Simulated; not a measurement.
**SbH₂+ (triplet): trial inputs and their diagnosis at distance Sb1–H2 = 4.455 Å**

2 inputs are run for SbH₂+ (triplet) as typed; the log has to tell whether the result can be used and what must change.

The runs use an electronic-structure code, Gaussian basis; the settings change from run to run.

13 further runs of the same task are left out: 11 that didn't finish, 2 set aside as unsound or not needed.

**1. What is computed**

The geometry derives from a PBE0/def2-TZVP stationary point (not a proven minimum). One bond is set to the value named and the two fragments are kept rigid. No spin-orbit coupling is included. Elements past krypton take def2 core potentials.

3 atoms, charge 1, spin multiplicity 3.

Atoms are counted from 1 here; the program's logs count them from 0.

Bond lengths: Sb1–H3 1.691 Å.

**2. Attempt 1**

in.yaml reads:

```yaml
crystal:
  periodic: [false, false, false]
  atoms:
    - {symbol: Sb, position_ang: [0.000000, -0.024787, 0.019555]}
    - {symbol: H, position_ang: [0.000000, 2.181664, -3.850665]}
    - {symbol: H, position_ang: [0.000000, 0.812592, 1.488358]}
basis:
  gaussian: {orbitals: def2-SVP}
total_charge: 1
magnetization: {spin_polarized: false, initial_magnetization: 2}
hamiltonian: {xc: pbe}
correlation: {active_space: {window: {electrons: 4, orbitals: 4}}}
```

The run is started by

```console
> dft run in.yaml --threads 1 --pin off --events-out ev --progress --plain --max-ram 2393MiB
```

Output:

```text
Error: invalid value for `correlation.active_space`: it starts from restricted Hartree–Fock orbitals; set hamiltonian.xc: hf without magnetization.spin_polarized
```

It took 0.03 s on 1 thread of Intel Xeon at 2.50GHz, shared host.

**Diagnosis.** The run was refused. An active space is asked on a functional's orbitals. To mend it, start from Hartree-Fock.

**3. Attempt 2**

in.yaml reads:

```yaml
crystal:
  periodic: [false, false, false]
  atoms:
    - {symbol: Sb, position_ang: [0.000000, -0.024787, 0.019555]}
    - {symbol: H, position_ang: [0.000000, 2.181664, -3.850665]}
    - {symbol: H, position_ang: [0.000000, 0.812592, 1.488358]}
basis:
  gaussian: {orbitals: def2-TZVPP}
total_charge: 1
magnetization: {spin_polarized: false, initial_magnetization: 2}
correlation: {method: ccsdtq, electrons: all}
```

Same command.

Output:

```text
Functional definition: HF
  name "HF"
  cite "Fock, Z. Phys. 61, 126 (1930) doi:10.1007/BF01340294"
  parent pbe
  exchange = exact_x
  correlation = 0
1078 factors; integrals over basis functions are off by at most 1.4e-7 eV
mean field evaluation 1: about -6525.9142 eV, gradient 1.2e1 eV
mean field evaluation 2: about -6525.9176 eV, gradient 1.2e1 eV
mean field evaluation 4: about -6531.1085 eV, gradient 6.9e0 eV
mean field evaluation 8: about -6531.3515 eV, gradient 6.1e-1 eV
mean field evaluation 16: about -6531.3563 eV, gradient 4.2e-1 eV
mean field evaluation 32: about -6531.3622 eV, gradient 1.9e-4 eV
mean field evaluation 64: about -6531.3559 eV, gradient 2.1e-6 eV
mean field evaluation 96: about -6531.3551 eV, gradient 4.1e-1 eV
mean field evaluation 128: about -6531.3559 eV, gradient 1.5e-3 eV
mean field evaluation 160: about -6527.5899 eV, gradient 1.9e-2 eV
mean field evaluation 192: about -6525.4102 eV, gradient 4.8e-1 eV
mean field -6531.36224801 eV, -240.0231354982 hartree, gradient 2.3e-6 eV, S^2 2.000000; 7 other end points of the search recorded, 0 dependent functions left out
mean field evaluation 224: about -6518.2606 eV, gradient 2.2e1 eV
mean field evaluation 256: about -6531.4719 eV, gradient 2.5e-2 eV
mean field evaluation 288: about -6531.4712 eV, gradient 4.9e-2 eV
determinant -6531.36224801 eV, -240.0231354982 hartree, with singles and doubles -6541.10889940 eV, -240.3813183300 hartree
determinant -6531.35586302 eV, -240.0229008541 hartree, with singles and doubles -6541.10313689 eV, -240.3811065618 hartree
determinant -6531.36224801 eV, -240.0231354982 hartree, with singles and doubles -6541.07628056 eV, -240.3801196100 hartree
determinant -6531.35586302 eV, -240.0229008541 hartree, with singles and doubles -6541.07058933 eV, -240.3799104609 hartree
```

It took 99 s on 1 thread of Intel Xeon at 2.50GHz, shared host.

Diagnosis: The run was cut at its time limit. The job is too large for the time given. Cure: a smaller basis or space, or a lower level; a longer limit helps only where the log shows it near its end.

**4. Summary**

| attempt | level | ended | cause | time |
| --- | --- | --- | --- | --- |
| 1 | CASSCF(4,4)/def2-SVP | refused | an active space is asked on a functional's orbitals | 0.03 s |
| 2 | CCSDTQ on ROHF/def2-TZVPP | cut at its time limit | the job is too large for the time given | 99 s |

1 refused, 1 cut at its time limit.
